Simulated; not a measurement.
# SbH₂+ (triplet): one geometry, many settings at angle H2–Sb1–H3 = 143.7°

What do other methods and options give for SbH₂+ (triplet) at this geometry, and how long do they take?

Computed with an electronic-structure code, Gaussian basis. Level: the settings change from run to run.

16 further runs of the same task are left out: 12 that didn't finish, 4 set aside as unsound or not needed.

### 1 What is computed

The geometry derives from a PBE0/def2-TZVP stationary point (not a proven minimum). One angle is set to the value named; bond lengths are kept. No spin-orbit coupling is included. Elements past krypton take def2 core potentials.

3 atoms, charge 1, spin multiplicity 3.

Atoms are counted from 1 here; the program's logs count them from 0.

Bond lengths: Sb1–H2 1.691 Å, Sb1–H3 1.691 Å. Angles: H2–Sb1–H3 143.7°.

### 2 MP2 on UHF/def2-SVP

Contents of in.yaml:

```yaml
crystal:
  periodic: [false, false, false]
  atoms:
    - {symbol: Sb, position_ang: [0.000000, -0.008578, 0.000000]}
    - {symbol: H, position_ang: [0.000000, 0.518096, -1.606611]}
    - {symbol: H, position_ang: [0.000000, 0.518096, 1.606611]}
basis:
  gaussian: {orbitals: def2-SVP}
total_charge: 1
magnetization: {spin_polarized: true, initial_magnetization: 2}
correlation: {method: mp2, electrons: outside_noble_gas}
```

Command:

```console
$ dft run in.yaml --threads 1 --pin off --events-out ev --progress --plain --max-ram 2393MiB
```

What it wrote:

```text
Functional definition: HF
  name "HF"
  cite "Fock, Z. Phys. 61, 126 (1930) doi:10.1007/BF01340294"
  parent pbe
  exchange = exact_x
  correlation = 0
436 factors; integrals over basis functions are off by at most 5.0e-4 eV
mean field evaluation 1: about -6531.9187 eV, gradient 5.9e0 eV
mean field evaluation 2: about -6531.9390 eV, gradient 5.9e0 eV
mean field evaluation 4: about -6532.3583 eV, gradient 6.1e-1 eV
mean field evaluation 8: about -6532.3659 eV, gradient 4.9e-3 eV
mean field -6532.36591209 eV, -240.0600194725 hartree, gradient 3.0e-6 eV, S^2 2.006658; 0 other end points of the search recorded, 0 dependent functions left out
9 core orbitals not correlated: weight in the atoms' cores, before any rotation towards them, 0.999 or more for the frozen orbitals, at most 0.001 for the correlated occupied ones
reference -6532.36591209 eV, -240.0600194725 hartree; 4, 2 occupied and 23, 25 virtual orbitals, 436 factors
second order -1.81800604 eV of doubles, -0.00000000 eV of singles
Total energy: -6534.18391813 eV, -240.1268299624 hartree
```

Run time: 0.33 s. Hardware: 1 thread of Arm Neoverse V1, shared host.

From the report: ⟨S²⟩ of the determinant 2.007 (pure triplet: 2.00).

### 3 CCSD on ROHF/def2-SVP

in.yaml: that of step 2 with these lines changed.

```diff
@@ -9,3 +9,3 @@
 total_charge: 1
-magnetization: {spin_polarized: true, initial_magnetization: 2}
-correlation: {method: mp2, electrons: outside_noble_gas}
+magnetization: {spin_polarized: false, initial_magnetization: 2}
+correlation: {method: ccsd, electrons: valence, diis_vectors: 2}
```

The command is unchanged.

What it wrote, shortened:

```text
Functional definition: HF
  name "HF"
  cite "Fock, Z. Phys. 61, 126 (1930) doi:10.1007/BF01340294"
  parent pbe
[...]
436 factors; integrals over basis functions are off by at most 5.0e-4 eV
[...]
mean field -6532.29249523 eV, -240.0573214528 hartree, gradient 3.3e-6 eV, S^2 2.000000; 1 other end points of the search recorded, 0 dependent functions left out
determinant -6532.29249523 eV, -240.0573214528 hartree, with singles and doubles -6535.33039410 eV, -240.1689621772 hartree
determinant -6529.05601257 eV, -239.9383829088 hartree, with singles and doubles -6532.31072959 eV, -240.0579915533 hartree
4 core orbitals not correlated: weight in the atoms' cores, before any rotation towards them, 1.000 or more for the frozen orbitals, at most 0.000 for the correlated occupied ones
reference -6532.29249523 eV, -240.0573214528 hartree; 9, 7 occupied and 23, 25 virtual orbitals, 436 factors
second order -2.41590814 eV of doubles, -0.04979320 eV of singles
cycle   1  -3.03792297 eV  change   -2.4e-5 eV  update   4.8e-4
[...]
cycle   7  -3.03791569 eV  change   -8.2e-6 eV  update   4.5e-6
Total energy: -6535.33041092 eV, -240.1689627953 hartree
```

It took 1.1 s on 1 thread of Arm Neoverse V1, shared host.

From the report: correlation -3.0379 eV; T1 0.013; largest double amplitude 0.08.

### 4 CASSCF(2,7)/def2-SVP

in.yaml: that of step 3 with these lines changed.

```diff
@@ -7,5 +7,6 @@
 basis:
-  gaussian: {orbitals: def2-SVP}
+  gaussian: {orbitals: def2-SVP, fitting: {mean_field: def2-universal-jkfit}}
 total_charge: 1
 magnetization: {spin_polarized: false, initial_magnetization: 2}
-correlation: {method: ccsd, electrons: valence, diis_vectors: 2}
+correlation: {active_space: {window: {electrons: 2, orbitals: 7}}}
+output: {forces: true}
```

Same command.

What it wrote:

```text
Functional definition: HF
  name "HF"
  cite "Fock, Z. Phys. 61, 126 (1930) doi:10.1007/BF01340294"
  parent pbe
  exchange = exact_x
  correlation = 0
254 factors; integrals over basis functions are off by at most 3.8e-1 eV
mean field evaluation 1: about -6531.9081 eV, gradient 6.6e0 eV
mean field evaluation 2: about -6532.2496 eV, gradient 1.8e0 eV
mean field evaluation 4: about -6532.2923 eV, gradient 9.5e-2 eV
mean field -6532.29249119 eV, -240.0573213045 hartree, gradient 1.5e-6 eV, S^2 2.000000; 0 other end points of the search recorded, 0 dependent functions left out
reference -6532.29249119 eV, -240.0573213045 hartree; 13, 11 occupied and 23, 25 virtual orbitals, 254 factors
state -6532.40546745 eV, -240.0614731052 hartree
the calculation of the forces begins
Total energy: -6532.40546745 eV, -240.0614731052 hartree
Atom 0 at     0.000000    -0.008578     0.000000 Å, force     0.000000    -1.122978     0.000000 eV/Å
Atom 1 at     0.000000     0.518096    -1.606611 Å, force    -0.000000     0.561489     0.630122 eV/Å
Atom 2 at     0.000000     0.518096     1.606611 Å, force    -0.000000     0.561489    -0.630122 eV/Å
Dipole moment:     0.000000     0.136440     0.000000 e Å
```

It took 0.87 s on 1 thread of Arm Neoverse V1, shared host.

From the report: 49 determinants; active occupations 1.00, 1.00, 0.00, 0.00, 0.00, 0.00, 0.00.

### 5 BCCD(T) on ROHF/def2-SVP

Contents of in.yaml:

```yaml
crystal:
  periodic: [false, false, false]
  atoms:
    - {symbol: Sb, position_ang: [0.000000, -0.008578, 0.000000]}
    - {symbol: H, position_ang: [0.000000, 0.518096, -1.606611]}
    - {symbol: H, position_ang: [0.000000, 0.518096, 1.606611]}
basis:
  gaussian: {orbitals: def2-SVP}
total_charge: 1
magnetization: {spin_polarized: false, initial_magnetization: 2}
correlation: {method: bccd_t, electrons: valence}
```

The command is unchanged.

What it wrote, shortened:

```text
Functional definition: HF
  name "HF"
  cite "Fock, Z. Phys. 61, 126 (1930) doi:10.1007/BF01340294"
  parent pbe
[...]
436 factors; integrals over basis functions are off by at most 5.0e-4 eV
[...]
mean field -6532.29249523 eV, -240.0573214528 hartree, gradient 3.3e-6 eV, S^2 2.000000; 1 other end points of the search recorded, 0 dependent functions left out
determinant -6532.29249523 eV, -240.0573214528 hartree, with singles and doubles -6535.33039410 eV, -240.1689621772 hartree
determinant -6529.05601257 eV, -239.9383829088 hartree, with singles and doubles -6532.31072959 eV, -240.0579915533 hartree
4 core orbitals not correlated: weight in the atoms' cores, before any rotation towards them, 1.000 or more for the frozen orbitals, at most 0.000 for the correlated occupied ones
reference -6532.29249523 eV, -240.0573214528 hartree; 9, 7 occupied and 23, 25 virtual orbitals, 436 factors
second order -2.41590814 eV of doubles, -0.04979320 eV of singles
cycle   1  -3.03570478 eV  change    2.2e-3 eV  update   2.6e-3
[...]
cycle   7  -3.03474516 eV  change   -4.2e-6 eV  update   1.4e-5
perturbative correction -0.07631626 eV, -0.0028045707 hartree
Total energy: -6535.40355664 eV, -240.1716508510 hartree
```

Wall time 1.8 s (1 thread of Arm Neoverse V1, shared host).

From the report: correlation -3.1111 eV; largest double amplitude 0.08.

### 6 MP2 on ROHF/def2-SVP

in.yaml: that of step 5 with these lines changed.

```diff
@@ -10,2 +10,2 @@
 magnetization: {spin_polarized: false, initial_magnetization: 2}
-correlation: {method: bccd_t, electrons: valence}
+correlation: {method: mp2, electrons: all}
```

Launched as before.

What it wrote:

```text
Functional definition: HF
  name "HF"
  cite "Fock, Z. Phys. 61, 126 (1930) doi:10.1007/BF01340294"
  parent pbe
  exchange = exact_x
  correlation = 0
436 factors; integrals over basis functions are off by at most 5.0e-4 eV
mean field evaluation 1: about -6531.8839 eV, gradient 6.7e0 eV
mean field evaluation 2: about -6531.9035 eV, gradient 6.7e0 eV
mean field evaluation 4: about -6532.2898 eV, gradient 4.1e-1 eV
mean field evaluation 8: about -6532.2925 eV, gradient 1.4e-4 eV
mean field -6532.29249523 eV, -240.0573214528 hartree, gradient 3.3e-6 eV, S^2 2.000000; 0 other end points of the search recorded, 0 dependent functions left out
mean field evaluation 16: about -6531.9390 eV, gradient 5.9e0 eV
reference -6532.29249523 eV, -240.0573214528 hartree; 13, 11 occupied and 23, 25 virtual orbitals, 436 factors
second order -2.81256553 eV of doubles, -0.05040623 eV of singles
Total energy: -6535.15546699 eV, -240.1625337245 hartree
```

Wall time 0.39 s (1 thread of Arm Neoverse V1, shared host).

### 7 HF/def2-TZVP

Contents of in.yaml:

```yaml
crystal:
  periodic: [false, false, false]
  atoms:
    - {symbol: Sb, position_ang: [0.000000, -0.008578, 0.000000]}
    - {symbol: H, position_ang: [0.000000, 0.518096, -1.606611]}
    - {symbol: H, position_ang: [0.000000, 0.518096, 1.606611]}
basis:
  gaussian: {orbitals: def2-TZVP}
total_charge: 1
magnetization: {spin_polarized: true, initial_magnetization: 2}
hamiltonian: {xc: hf}
output: {forces: true, orbitals: {seedname: orbitals}}
```

Same command.

What it wrote, shortened:

```text
Functional definition: HF
  name "HF"
  cite "Fock, Z. Phys. 61, 126 (1930) doi:10.1007/BF01340294"
  parent pbe
[...]
567 factors; integrals over basis functions are off by at most 6.2e-4 eV
[...]
mean field -6532.61884814 eV, -240.0693147009 hartree, gradient 2.0e-5 eV, S^2 2.007923; 0 other end points of the search recorded, 0 dependent functions left out
[...]
reference -6532.61884814 eV, -240.0693147009 hartree; 13, 11 occupied and 49, 51 virtual orbitals, 567 factors
Total energy: -6532.61884814 eV, -240.0693147009 hartree
Atom 0 at     0.000000    -0.008578     0.000000 Å, force    -0.000000    -1.018552    -0.000000 eV/Å
Atom 1 at     0.000000     0.518096    -1.606611 Å, force     0.000000     0.509276     0.679996 eV/Å
Atom 2 at     0.000000     0.518096     1.606611 Å, force     0.000000     0.509276    -0.679996 eV/Å
Dipole moment:     0.000000     0.136669    -0.000000 e Å
```

Wall time 0.87 s (1 thread of Arm Neoverse V1, shared host).

From the report: ⟨S²⟩ of the determinant 2.008 (pure triplet: 2.00).

### 8 BCCD(T) on UHF/def2-SVP

in.yaml: that of step 7 with these lines changed.

```diff
@@ -7,6 +7,5 @@
 basis:
-  gaussian: {orbitals: def2-TZVP}
+  gaussian: {orbitals: def2-SVP, point_charges: [{charge: 1.00, position_ang: [2.996, -0.217, 0.139]}]}
 total_charge: 1
 magnetization: {spin_polarized: true, initial_magnetization: 2}
-hamiltonian: {xc: hf}
-output: {forces: true, orbitals: {seedname: orbitals}}
+correlation: {method: bccd_t, electrons: outside_noble_gas}
```

Launched as before.

What it wrote, shortened:

```text
Functional definition: HF
  name "HF"
  cite "Fock, Z. Phys. 61, 126 (1930) doi:10.1007/BF01340294"
  parent pbe
[...]
436 factors; integrals over basis functions are off by at most 5.0e-4 eV
[...]
mean field -6528.20024631 eV, -239.9069340790 hartree, gradient 3.0e-6 eV, S^2 2.006260; 0 other end points of the search recorded, 0 dependent functions left out
9 core orbitals not correlated: weight in the atoms' cores, before any rotation towards them, 0.999 or more for the frozen orbitals, at most 0.001 for the correlated occupied ones
reference -6528.20024631 eV, -239.9069340790 hartree; 4, 2 occupied and 23, 25 virtual orbitals, 436 factors
second order -1.81757363 eV of doubles, -0.00000000 eV of singles
cycle   1  -2.20889110 eV  change   -3.9e-1 eV  update   5.4e-2
[...]
cycle  11  -2.38496101 eV  change   -1.2e-6 eV  update   2.4e-6
perturbative correction -0.05511105 eV, -0.0020252936 hartree
Total energy: -6530.64031837 eV, -239.9966050731 hartree
```

Wall time 0.6 s (1 thread of Arm Neoverse V1, shared host).

From the report: ⟨S²⟩ of the determinant 2.006 (pure triplet: 2.00); correlation -2.4401 eV; largest double amplitude 0.08.

### 9 CASSCF(4,3)/def2-SVP

Contents of in.yaml:

```yaml
crystal:
  periodic: [false, false, false]
  atoms:
    - {symbol: Sb, position_ang: [0.000000, -0.008578, 0.000000]}
    - {symbol: H, position_ang: [0.000000, 0.518096, -1.606611]}
    - {symbol: H, position_ang: [0.000000, 0.518096, 1.606611]}
basis:
  gaussian: {orbitals: def2-SVP}
total_charge: 1
magnetization: {spin_polarized: false, initial_magnetization: 2}
correlation: {active_space: {window: {electrons: 4, orbitals: 3}, states: [{multiplicity: 3, weights: [1, 1]}]}}
accuracy: high
```

Launched as before.

What it wrote:

```text
Functional definition: HF
  name "HF"
  cite "Fock, Z. Phys. 61, 126 (1930) doi:10.1007/BF01340294"
  parent pbe
  exchange = exact_x
  correlation = 0
817 factors; integrals over basis functions are off by at most 2.8e-9 eV
mean field evaluation 1: about -6531.8811 eV, gradient 6.7e0 eV
mean field evaluation 2: about -6531.9028 eV, gradient 6.7e0 eV
mean field evaluation 4: about -6532.2897 eV, gradient 4.1e-1 eV
mean field evaluation 8: about -6532.2925 eV, gradient 1.6e-2 eV
mean field -6532.29254313 eV, -240.0573232130 hartree, gradient 7.7e-8 eV, S^2 2.000000; 0 other end points of the search recorded, 0 dependent functions left out
reference -6532.29254313 eV, -240.0573232130 hartree; 13, 11 occupied and 23, 25 virtual orbitals, 817 factors
state -6532.13893887 eV, -240.0516783606 hartree
state -6526.11539939 eV, -239.8303173678 hartree
Total energy: -6529.12716913 eV, -239.9409978642 hartree
```

It took 0.84 s on 1 thread of Arm Neoverse V1, shared host.

From the report: 9 determinants; active occupations (of the averaged states) 1.50, 1.50, 1.00.

### 10 MP2 on ROHF/def2-mTZVP

Contents of in.yaml:

```yaml
crystal:
  periodic: [false, false, false]
  atoms:
    - {symbol: Sb, position_ang: [0.000000, -0.008578, 0.000000]}
    - {symbol: H, position_ang: [0.000000, 0.518096, -1.606611]}
    - {symbol: H, position_ang: [0.000000, 0.518096, 1.606611]}
basis:
  gaussian: {orbitals: def2-mTZVP}
total_charge: 1
magnetization: {spin_polarized: false, initial_magnetization: 2}
correlation: {method: mp2, electrons: valence}
accuracy: high
output: {forces: true}
```

Launched as before.

What it wrote, shortened:

```text
Functional definition: HF
  name "HF"
  cite "Fock, Z. Phys. 61, 126 (1930) doi:10.1007/BF01340294"
  parent pbe
[...]
866 factors; integrals over basis functions are off by at most 3.5e-9 eV
[...]
mean field -6532.23652406 eV, -240.0552645502 hartree, gradient 3.6e-8 eV, S^2 2.000000; 0 other end points of the search recorded, 0 dependent functions left out
4 core orbitals not correlated: weight in the atoms' cores, before any rotation towards them, 1.000 or more for the frozen orbitals, at most 0.000 for the correlated occupied ones
reference -6532.23652406 eV, -240.0552645502 hartree; 9, 7 occupied and 29, 31 virtual orbitals, 866 factors
second order -3.11073390 eV of doubles, -0.05128762 eV of singles
[...]
Total energy: -6535.39854558 eV, -240.1714666979 hartree
Atom 0 at     0.000000    -0.008578     0.000000 Å, force     0.000000    -1.118232     0.000000 eV/Å
Atom 1 at     0.000000     0.518096    -1.606611 Å, force    -0.000000     0.559116     0.326866 eV/Å
Atom 2 at     0.000000     0.518096     1.606611 Å, force     0.000000     0.559116    -0.326866 eV/Å
Dipole moment:     0.000000     0.140326    -0.000000 e Å
```

Run time: 1.8 s. Hardware: 1 thread of Arm Neoverse V1, shared host.

### 11 All runs side by side

Where basis and cores are those of an earlier FCI/def2-SVP run (-6534.8111 eV), and the state is the same kind, the miss against it is given.

| level | correlated | functions | energy (eV) | from FCI (meV) | time |
| --- | --- | --- | --- | --- | --- |
| MP2 on UHF/def2-SVP | outside noble gas | 36 | -6534.1839 | 627.2 | 0.33 s |
| CCSD on ROHF/def2-SVP | valence | 36 | -6535.3304 |  | 1.1 s |
| CASSCF(2,7)/def2-SVP |  | 36 | -6532.4055 | 2405.6 | 0.87 s |
| BCCD(T) on ROHF/def2-SVP | valence | 36 | -6535.4036 |  | 1.8 s |
| MP2 on ROHF/def2-SVP | all | 36 | -6535.1555 |  | 0.39 s |
| HF/def2-TZVP |  | 62 | -6532.6188 |  | 0.87 s |
| BCCD(T) on UHF/def2-SVP (beside a point charge) | outside noble gas | 36 | -6530.6403 |  | 0.6 s |
| CASSCF(4,3)/def2-SVP (mean of several states) |  | 36 | -6529.1272 |  | 0.84 s |
| MP2 on ROHF/def2-mTZVP | valence | 42 | -6535.3985 |  | 1.8 s |

### 12 What came out

| quantity | value |
| --- | --- |
| runs | 9 |
| quickest | MP2 on UHF/def2-SVP, 0.33 s |
| slowest | MP2 on ROHF/def2-mTZVP, 1.8 s |

Total energies in different bases, with other cores or another treatment of relativity can't be set against each other. MP2 on ROHF/def2-mTZVP took 5 times as long as MP2 on UHF/def2-SVP; the jobs differ in more than the method. Hartree-Fock, CASSCF and CASCI lack dynamic correlation by design.
